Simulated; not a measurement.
# ZrIn3 (I4/mmm): convergence with wavefunction cutoff

Aim: find how far wavefunction cutoff must go before the results for ZrIn3 settle, at PBEsol. This setting moves, with any that are tied to it; all else stays.

Everything below comes from runs of the program. Logs are shortened: lines on timing, memory, paths and dates and some standing lists are left out, and cuts for length are marked.

### 1 The structure

The structure is tetragonal, space group I4/mmm (No. 139). Conventional cell: a = 4.263 Å, b = 4.263 Å, c = 9.870 Å, α = 90.00°, β = 90.00°, γ = 90.00°. In (site symmetry 4/mmm) has 4 Zr at 3.01 Å and 8 In at 3.26 Å as nearest neighbours. In (site symmetry -4m2) has 8 In at 3.01 to 3.26 Å and 4 Zr at 3.26 Å as nearest neighbours. Zr (site symmetry 4/mmm) has 12 In at 3.01 to 3.26 Å as nearest neighbours.

The cell comes from a database or a generator and needn't be the stable form of this composition.

### 2 With wavefunction cutoff 200 eV

Input file input.yaml:

```yaml
crystal:
  lattice:
    - [-2.1315156524, 2.1315156524, 4.9351089077]
    - [2.1315156524, -2.1315156524, 4.9351089077]
    - [2.1315156524, 2.1315156524, -4.9351089077]
  atoms:
    - { symbol: In, position: [0.5, 0.5, 0.0] }
    - { symbol: In, position: [0.75, 0.25, 0.5] }
    - { symbol: In, position: [0.25, 0.75, 0.5] }
    - { symbol: Zr, position: [0.0, 0.0, 0.0] }
hamiltonian:
  xc: pbesol
  pseudopotentials: { kind: paw }
kpoints:
  mp_grid: { grid: [7, 7, 7] }
scf:
  occupations: { method: gaussian, width: 0.05 }
output:
  forces: true
  stress: true
  eigenvalues: true
basis:
  ecutwfc: "200 eV"
```

Potentials or basis: built-in PAW.

Command:

```sh
> dft run input.yaml --threads 2 --pin off --max-ram 5632MiB --backend cpu --events-out ev --progress --plain --runs-dir out
```

It took 1.3 s on 2 threads of Intel Xeon Platinum 8488C (Sapphire Rapids), shared host; peak memory 0.4 GiB.

Results:

```
Free energy            : -20680.5513 eV
Pressure               : -0.4 GPa
Band gap on the k mesh : none (metal or under the smearing width)
```

### 3 With wavefunction cutoff 250 eV

input.yaml, as its differences from that of step 2:

```diff
@@ -22,2 +22,2 @@
 basis:
-  ecutwfc: "200 eV"
+  ecutwfc: "250 eV"
```

Potentials or basis: built-in PAW.

Command:

```sh
> dft run input.yaml --threads 2 --pin off --max-ram 5632MiB --backend cpu --events-out ev --progress --plain --runs-dir out
```

Wall time 1.4 s (2 threads of Intel Xeon Platinum 8488C (Sapphire Rapids), shared host); peak memory 0.42 GiB.

Results:

- Free energy: -20703.0696 eV
- Pressure: -2.6 GPa
- Band gap on the k mesh: none (metal or under the smearing width)

### 4 With wavefunction cutoff 300 eV

input.yaml, as its differences from that of step 3:

```diff
@@ -22,2 +22,2 @@
 basis:
-  ecutwfc: "250 eV"
+  ecutwfc: "300 eV"
```

Command:

```sh
> dft run input.yaml --threads 2 --pin off --max-ram 5632MiB --backend cpu --events-out ev --progress --plain --runs-dir out
```

Run time: 1.6 s. Hardware: 2 threads of Intel Xeon Platinum 8488C (Sapphire Rapids), shared host; peak memory 0.45 GiB.

What came out:

- Free energy: -20705.8084 eV
- Pressure: -2.3 GPa
- Band gap on the k mesh: none (metal or under the smearing width)

### 5 With wavefunction cutoff 350 eV

input.yaml, as its differences from that of step 4:

```diff
@@ -22,2 +22,2 @@
 basis:
-  ecutwfc: "300 eV"
+  ecutwfc: "350 eV"
```

Command:

```sh
> dft run input.yaml --threads 2 --pin off --max-ram 5632MiB --backend cpu --events-out ev --progress --plain --runs-dir out
```

Run time: 2.6 s. Hardware: 2 threads of Intel Xeon Platinum 8488C (Sapphire Rapids), shared host; peak memory 0.45 GiB.

What came out:

```yaml
Free_energy: -20706.0294 eV
Pressure: -2.3 GPa
Band_gap_on_the_k_mesh: none (metal or under the smearing width)
```

### 6 With wavefunction cutoff 400 eV

input.yaml, as its differences from that of step 5:

```diff
@@ -22,2 +22,2 @@
 basis:
-  ecutwfc: "350 eV"
+  ecutwfc: "400 eV"
```

Potentials or basis: built-in PAW.

Command:

```sh
> dft run input.yaml --threads 2 --pin off --max-ram 5632MiB --backend cpu --events-out ev --progress --plain --runs-dir out
```

It took 2.6 s on 2 threads of Intel Xeon Platinum 8488C (Sapphire Rapids), shared host; peak memory 0.49 GiB.

The run converged. Its results:

- Free energy: -20706.0368 eV
- Pressure: -2.3 GPa
- Band gap on the k mesh: none (metal or under the smearing width)

### 7 With wavefunction cutoff 450 eV

input.yaml, as its differences from that of step 6:

```diff
@@ -22,2 +22,2 @@
 basis:
-  ecutwfc: "400 eV"
+  ecutwfc: "450 eV"
```

Command:

```sh
> dft run input.yaml --threads 2 --pin off --max-ram 5632MiB --backend cpu --events-out ev --progress --plain --runs-dir out
```

Run time: 3.8 s. Hardware: 2 threads of Intel Xeon Platinum 8488C (Sapphire Rapids), shared host; peak memory 0.52 GiB.

The run converged. Its results:

- Free energy: -20706.0402 eV
- Pressure: -2.3 GPa
- Band gap on the k mesh: none (metal or under the smearing width)

### 8 With wavefunction cutoff 500 eV

input.yaml, as its differences from that of step 7:

```diff
@@ -22,2 +22,2 @@
 basis:
-  ecutwfc: "450 eV"
+  ecutwfc: "500 eV"
```

Command:

```sh
> dft run input.yaml --threads 2 --pin off --max-ram 5632MiB --backend cpu --events-out ev --progress --plain --runs-dir out
```

Run time: 3 s. Hardware: 2 threads of Intel Xeon Platinum 8488C (Sapphire Rapids), shared host; peak memory 0.54 GiB.

Results (log left out):

```
Free energy            : -20706.0415 eV
Pressure               : -2.3 GPa
Band gap on the k mesh : none (metal or under the smearing width)
```

### 9 With wavefunction cutoff 600 eV

input.yaml, as its differences from that of step 8:

```diff
@@ -22,2 +22,2 @@
 basis:
-  ecutwfc: "500 eV"
+  ecutwfc: "600 eV"
```

Potentials or basis: built-in PAW.

Command:

```sh
> dft run input.yaml --threads 2 --pin off --max-ram 5632MiB --backend cpu --events-out ev --progress --plain --runs-dir out
```

Wall time 4 s (2 threads of Intel Xeon Platinum 8488C (Sapphire Rapids), shared host); peak memory 0.59 GiB.

The run converged. Its results:

```yaml
Free_energy: -20706.0423 eV
Pressure: -2.3 GPa
Band_gap_on_the_k_mesh: none (metal or under the smearing width)
```

### 10 With wavefunction cutoff 800 eV

input.yaml, as its differences from that of step 9:

```diff
@@ -22,2 +22,2 @@
 basis:
-  ecutwfc: "600 eV"
+  ecutwfc: "800 eV"
```

Potentials or basis: built-in PAW.

Command:

```sh
> dft run input.yaml --threads 2 --pin off --max-ram 5632MiB --backend cpu --events-out ev --progress --plain --runs-dir out
```

Output:

```text
Warning: RAYON_NUM_THREADS=2 ignored (pool sized by the plan → 2); use --threads N
Engine: dft, x86_64-unknown-linux-gnu
Pseudopotentials: kind: paw
Pseudopotential: In, paw, valence charge 13, recommended cutoff 420 eV (normal), In.paw
Pseudopotential: Zr, paw, valence charge 12, recommended cutoff 420 eV (normal), Zr.paw
Functional definition: PBEsol
  exchange = pbesol_x
  correlation = pbesol_c
Crystal: 4 atoms, lattice volume = 89.688 Å³
Basis set: ecut = 800 eV, 4623 PW (Γ), exchange–correlation on 108×108×108 points (8 copies of the dense FFT grid, shifted against one another)
Bands: 31, of which v1, the nominal top of the filled ones, is band 26 counted from 1 (25 counted from 0)
Symmetry: 16 space group operations
Space group: I4/mmm (ITA 139), of the structure as read, at distance tolerance 4.5e-5 Å
k-points: 40 of 343
Non-local potential: In, projectors of the file, l = 0: 2, l = 1: 2, l = 2: 2, l = 3: 2
Non-local potential: Zr, projectors of the file, l = 0: 3, l = 1: 2, l = 2: 2, l = 3: 2
PAW form: soft (Blöchl's): semilocal exchange-correlation on the pseudo side does not see the compensation charge
PAW frozen core: In, regenerated for the run's functional, and the local potential with it (the file was generated under x = pbe(κ = 0.804, μ = 0.2195149727645171), c = pbe(β = 0.06672455060314922))
PAW frozen core: Zr, regenerated for the run's functional, and the local potential with it (the file was generated under x = pbe(κ = 0.804, μ = 0.2195149727645171), c = pbe(β = 0.06672455060314922))
PAW one-centre angular grid: In, 590 points (default); XC on 64 Gauss nodes
PAW one-centre angular grid: Zr, 590 points (default); XC on 64 Gauss nodes
Initial density: superposition of atomic densities (neutral atoms: chi_scale 0, normalization atom), corrected by the library's trained network
Initial wavefunctions: pseudopotential atomic-orbital guess
Functional: x = pbesol(κ = 0.804, μ = 0.12345679012345678), c = pbesol(β = 0.046)
SCF iter   1: F=—  HF=-20706.048983 eV  |F-HF|=—  |Δ(HF+E_count)|=         —  Δρ=4.72e-3  dr2=1.75e-2  ethr=1.77e-3  ⟨swp⟩=6.3  Hψ=5303  notcnv=0
preconditioner: auto → Kerker (q_TF=auto, 2.483 Å⁻¹)  [metal: Δε(μ)=0.030 eV  Ē_g=15.220 eV  σ=0.050 eV  W_gap=0.31  n_scr=30 (ndim 8)  ℏωp=27.4 eV  f_vac=0.000  D(μ)=1.08/eV (n_scr^D=2)]
SCF iter   2: F=—  HF=-20706.043853 eV  |F-HF|=—  |Δ(HF+E_count)|=   5.13e-3  Δρ=2.04e-3  dr2=3.62e-3  ethr=3.44e-5  ⟨swp⟩=2.7  Hψ=2510  notcnv=0  defer=9
SCF iter   3: F=—  HF=-20706.042783 eV  |F-HF|=—  |Δ(HF+E_count)|=   1.07e-3  Δρ=4.55e-4  dr2=1.85e-4  ethr=7.11e-6  ⟨swp⟩=2.0  Hψ=2050  notcnv=0  defer=9
SCF iter   4: F=—  HF=-20706.042763 eV  |F-HF|=—  |Δ(HF+E_count)|=   2.03e-5  Δρ=1.24e-4  dr2=2.01e-5  ethr=3.62e-7  ⟨swp⟩=2.5  Hψ=2028  notcnv=0  defer=9
SCF iter   5: F=—  HF=-20706.042810 eV  |F-HF|=—  |Δ(HF+E_count)|=   4.66e-5  Δρ=2.93e-5  dr2=1.23e-6  ethr=3.95e-8  ⟨swp⟩=2.0  Hψ=1417  notcnv=0  defer=9
SCF iter   6: F=-20706.042809 eV  HF=-20706.042809 eV  |F-HF|=4.69e-8  |Δ(HF+E_count)|=   2.18e-7  Δρ=6.85e-6  dr2=7.24e-8  ethr=1.96e-10  ⟨swp⟩=7.7  Hψ=5770  notcnv=0
SCF 1 converged in 6 iterations: F = -20706.042809 eV  dr2 = 7.24e-8
SCF converged after 6 iterations
Free energy (F): -20706.042809 eV
Harris-Foulkes:  -20706.042809 eV  (|F-HF|=4.69e-8)
Internal energy: -20706.041380 eV  (E = F + TS)
E sigma→0 (E₀):  -20706.042095 eV
Entropy (-TS):   -0.001430 eV (-0.357 meV/atom)
Fermi energy:    12.755421 eV
--- Per-component energies (eV) ---
  E_band       = -85.167943
  E_kinetic    = 1063.655231
  E_local      = -3560.683452  (includes V_loc(G=0)·N_el)
  E_nonlocal   = 1184.563846
  E_hartree    = 1353.378330
  E_xc         = -803.292137
  E_vxc        = -493.124079  (∫ρ·V_xc dr)
  E_paw        = -15149.764023  (= ΣΔE_a)
  E_vpaw       = -986.333348  (= ΣTr[D̂ρ^β])
  E_aug_tail   = 0.000001  (compensation charges beyond the density's cutoff)
  E_ewald      = -4794.772603
  E_core_change = 0.873428  (= ΣΔE_core)
  E_smearing   = -0.001430  (= −TS)
  E_closure    = -0.000000  (closes the sum)
  Σ components = -20706.042809   (vs F -20706.042809, Δ=0.00e0)
--- Forces (eV/Å), atoms counted from 1 ---
  atom   1  In     0.00000000     0.00000000     0.00000000
  atom   2  In     0.00000000     0.00000000     0.00000000
  atom   3  In     0.00000000    -0.00000000     0.00000000
  atom   4  Zr    -0.00000000     0.00000000     0.00000000
  max |Σ_I F_I| component: 3.47e-18 eV/Å
--- Stress (GPa, compression-positive) ---
       -2.486223       0.000000      -0.000000
        0.000000      -2.486223       0.000000
       -0.000000      -0.000000      -2.060572
  P = ⅓ Tr σ = -2.3443 GPa (-23.443 kbar)
--- Band table (eV; the first three rows and the last of 40) ---
  k-point 0: bands = ["-36.2939", "-14.3765", "-14.3765", "-14.3094", "-2.1180", "-1.9006", "-1.8375", "-1.6866", "-1.6866", "-1.6317", "-1.6317", "-1.5760", "-1.5443", "-1.5442", "-1.3646", "-1.3330", "-1.3330", "-1.3172", "-1.0843", "3.0413", "9.0202", "10.1243", "11.5146", "11.5146", "11.5901", "12.6862", "14.1285", "14.6259", "14.6259", "16.0880", "16.3348"]
  k-point 1: bands = ["-36.2935", "-14.3856", "-14.3818", "-14.3087", "-2.0452", "-1.8430", "-1.7869", "-1.7144", "-1.6487", "-1.6360", "-1.6353", "-1.5552", "-1.5205", "-1.5110", "-1.4104", "-1.3836", "-1.3589", "-1.3408", "-1.1722", "3.4239", "9.2609", "9.9512", "9.9954", "11.2081", "11.6440", "12.1986", "14.5313", "15.0056", "15.1413", "15.3046", "15.8010"]
  k-point 2: bands = ["-36.2925", "-14.4000", "-14.3937", "-14.3069", "-1.9424", "-1.7983", "-1.7298", "-1.6544", "-1.6517", "-1.6176", "-1.5975", "-1.5783", "-1.5284", "-1.4820", "-1.4676", "-1.4655", "-1.4076", "-1.3923", "-1.2182", "4.5410", "8.7296", "9.1708", "9.6433", "10.6737", "11.2493", "11.6483", "14.0787", "15.0853", "15.1836", "15.5124", "15.6765"]
  k-point 39: bands = ["-36.2936", "-14.3832", "-14.3767", "-14.3121", "-2.0630", "-1.9474", "-1.8681", "-1.8627", "-1.7451", "-1.6604", "-1.5848", "-1.5280", "-1.4348", "-1.4328", "-1.3738", "-1.3338", "-1.3220", "-1.2611", "-1.1443", "4.5519", "5.4961", "9.5781", "11.7215", "11.9048", "13.1729", "13.3982", "13.7164", "14.0383", "15.0943", "17.0081", "17.1787"]
```

Wall time 5.7 s (2 threads of Intel Xeon Platinum 8488C (Sapphire Rapids), shared host); peak memory 0.7 GiB.

Results:

| Item | Value |
| --- | --- |
| Free energy | -20706.0428 eV |
| Pressure | -2.3 GPa |
| Band gap on the k mesh | none (metal or under the smearing width) |

### 11 The series at a glance

```
wavefunction cutoff  energy less the tightest run, at zero smearing (meV/atom)  pressure (GPa)  SCF cycles  CPU time (s)  peak memory (GiB)
             200 eV                                                    6372.90           -0.35           7           2.3                0.4
             250 eV                                                     743.29           -2.56           7           2.7               0.42
             300 eV                                                      58.60           -2.27           6             3               0.45
             350 eV                                                       3.36           -2.31           6           4.9               0.45
             400 eV                                                       1.49           -2.34           6           4.9               0.49
             450 eV                                                       0.65           -2.34           6           7.2               0.52
             500 eV                                                       0.33           -2.34           6           5.7               0.54
             600 eV                                                       0.13           -2.34           6           7.7               0.59
             800 eV                                                       0.00           -2.34           6            11                0.7
```

Against the tightest run, the energy stays within 1 meV/atom from 450 eV on; the pressure stays within 0.1 GPa from 300 eV on. The tightest run that finished is the yardstick and may itself not be fully converged.

Caveats: the PAW data sets come from PBE, with cores solved anew for the run's functional, which leaves a small shift of forces and pressure.
